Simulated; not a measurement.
**InBi (P4/nmm): cell relaxations under several functionals from a Python script**

Wanted for InBi (P4/nmm): cell relaxations under several functionals.

The COD entry's cell or inner coordinates are ideal or old and differ from later refinements, so a difference from it is no clean test against experiment.

Program: an electronic-structure code, driven from Python. The levels of theory stand in the script. These are calculated values, not measurements.

## Step 1: The system

Symmetry: P4/nmm, No. 129, tetragonal system. Conventional cell: a = 4.959 Å, b = 4.959 Å, c = 4.840 Å, α = 90.00°, β = 90.00°, γ = 90.00°. In (site symmetry -4m2) is surrounded by 4 Bi at 3.12 Å and 4 In at 3.51 Å. Bi (site symmetry 4mm) has 4 In at 3.12 Å as nearest neighbours.

No structure file is read: the coordinates are typed or built in the script.

## Step 2: The script

File run_lattice.py:

```python
# -*- coding: utf-8 -*-
"""Relaxed cell of InBi under several functionals."""

import warnings

import dft
import numpy as np

def edges_and_angles(cell):
    cell = np.asarray(cell)
    a, b, c = np.linalg.norm(cell, axis=1)
    cosines = cell[1] @ cell[2] / (b * c), cell[0] @ cell[2] / (a * c), cell[0] @ cell[1] / (a * b)
    return (a, b, c, *np.degrees(np.arccos(cosines)))

warnings.simplefilter("ignore", dft.DeckWarning)

xtal = (
    dft.Lattice.from_parameters(4.9589, 4.9589, 4.8396, alpha=90.0, beta=90.0, gamma=90.0)
    .atom("In", (0.0, 0.0, 0.0))
    .atom("In", (0.5, 0.5, 0.0))
    .atom("Bi", (0.0, 0.5, 0.3918))
    .atom("Bi", (0.5, 0.0, 0.6082))
)

base = (
    xtal.calculation()
    .basis(550)
    .kpoints(5, center="gamma")
    .occupations("Fermi-Dirac", width=0.1)
    .relax(cell=True, force_tolerance=0.01)
)

levels = [("pbesol", "d3bj"), ("blyp", "d3bj"), ("pbesol", "none")]
print("level            a       b       c    alpha   beta  gamma  V/atom  steps")
for name, dispersion in levels:
    seen = []
    run = base.functional(name, dispersion=dispersion).session().plan()
    outcome = run.execute(on_event=lambda e: seen.append(e) if e["event"] == "relax_step" else None)
    cell = outcome.lattice.cell_ang
    label = name if dispersion == "none" else f"{name}+{dispersion}"
    print("{:13s} {:7.4f} {:7.4f} {:7.4f} {:6.2f} {:6.2f} {:6.2f}".format(label, *edges_and_angles(cell)), f"{abs(np.linalg.det(cell)) / len(outcome.lattice.sites):7.3f} {len(seen):5d}")
```

## Step 3: Running it

The run is started by

```console
python run_lattice.py
```

Log:

```text
level            a       b       c    alpha   beta  gamma  V/atom  steps
pbesol+d3bj    4.8537  4.8537  4.6688  90.00  90.00  90.00  27.497     6
blyp+d3bj      4.9624  4.9624  4.8655  90.00  90.00  90.00  29.954     4
pbesol         4.9203  4.9203  4.8016  90.00  90.00  90.00  29.061     5
```

It took 71 s on 1 thread of Arm Neoverse V2, shared host; peak memory 0.55 GiB.

Lines on the test bed's own set-up are left out of the output.

A comment line of the script is reworded here; the code is as run.

## Step 4: The runs side by side

The 3 runs, in the order started:

```
run  functional  dispersion  energy (eV/atom)  final volume (Å³/atom)  pressure (GPa)  SCF cycles in all  CPU time (s)
  1      pbesol        d3bj        -8884.1923                   27.50            0.01                 27            27
  2        blyp        d3bj        -9020.4888                   29.95           -0.01                 20            19
  3      pbesol        none        -8883.7456                   29.06           -0.02                 22            23
```

Energies are free energies F = E - TS of the smeared occupations. Totals hang on method, basis and potentials, so only like runs compare.

## Step 5: The relaxation of run 1, step by step

Relaxation path:

| step | E - E(step 1) (eV/cell) | largest force component (eV/Å) | pressure (GPa) | volume (Å³) |
| --- | --- | --- | --- | --- |
| 1 | 0.0000 | 0.1178 | -3.09 | 119.01 |
| 2 | -0.0943 | 0.1242 | 1.28 | 108.23 |
| 3 | -0.1052 | 0.0185 | -0.10 | 110.43 |
| 4 | -0.1061 | 0.0054 | -0.03 | 110.15 |
| 5 | -0.1063 | 0.0003 | 0.00 | 109.99 |
| 6 | -0.1060 | 0.0003 | 0.01 | 109.99 |

Step 1 is the start. Step 6 repeats the geometry before it on a plane-wave basis chosen anew for that cell, so its energy need not be comparable with the rows above.

|  | before | after | change |
| --- | --- | --- | --- |
| a (Å) | 4.959 | 4.854 | -2.1 % |
| b (Å) | 4.959 | 4.854 | -2.1 % |
| c (Å) | 4.840 | 4.669 | -3.5 % |
| volume (Å³/atom) | 29.75 | 27.50 | -7.6 % |
| shortest distance (Å) | 3.121 | 3.100 | -0.7 % |
| space group (0.01 Å) | P4/nmm | P4/nmm | same |

Forces and stress were held to the start's 16 operations: a distortion of lower symmetry was not tested.

## Step 6: Path of the relaxation of run 3

Step by step:

```csv
step,E - E(step 1) (eV/cell),largest force component (eV/Å),pressure (GPa),volume (Å³)
1,0.0000,0.1208,-0.74,119.01
2,-0.0128,0.0221,0.15,116.05
3,-0.0132,0.0084,-0.07,116.37
4,-0.0134,0.0011,-0.02,116.25
5,-0.0133,0.0011,-0.02,116.25
```

Step 1 is the start. Step 5 repeats the geometry before it on a plane-wave basis chosen anew for that cell, so its energy need not be comparable with the rows above.

|  | before | after | change |
| --- | --- | --- | --- |
| a (Å) | 4.959 | 4.920 | -0.8 % |
| b (Å) | 4.959 | 4.920 | -0.8 % |
| c (Å) | 4.840 | 4.802 | -0.8 % |
| volume (Å³/atom) | 29.75 | 29.06 | -2.3 % |
| shortest distance (Å) | 3.121 | 3.130 | +0.3 % |
| space group (0.01 Å) | P4/nmm | P4/nmm | same |

The run keeps the 16 symmetry operations of the start, so it could not have lowered the symmetry.

## Step 7: Results

| quantity | value |
| --- | --- |
| runs compared | 3 |
| relaxed volume | 27.50 (pbesol d3bj) to 29.95 Å³/atom (blyp d3bj) |

What this shows: From smallest to largest: PBEsol+D3BJ (27.50 Å³ an atom, -7.6 % against the start), PBEsol (29.06 Å³ an atom, -2.3 % against the start) and BLYP+D3BJ (29.95 Å³ an atom, +0.7 % against the start). The spread is 8.9 % in volume. In run 1, over 4 moves the cell shrank by 7.6 % in volume, and the space group stayed P4/nmm. In run 3, the volume shrank by 2.3 % over 3 moves, and the space group stayed P4/nmm. BLYP and dispersion corrections can be off by several per cent in the lattices of metals, and by several GPa in the pressure at a fixed cell. The mesh is modest for a metal, so energies can be off by several to tens of meV an atom and pressures by half a GPa or more; differences at equal mesh fare better. Of the deposited cell: the entry's cell lengths or inner coordinates differ somewhat from later room-temperature determinations. Spin-orbit coupling, which matters for elements this heavy, is left out.
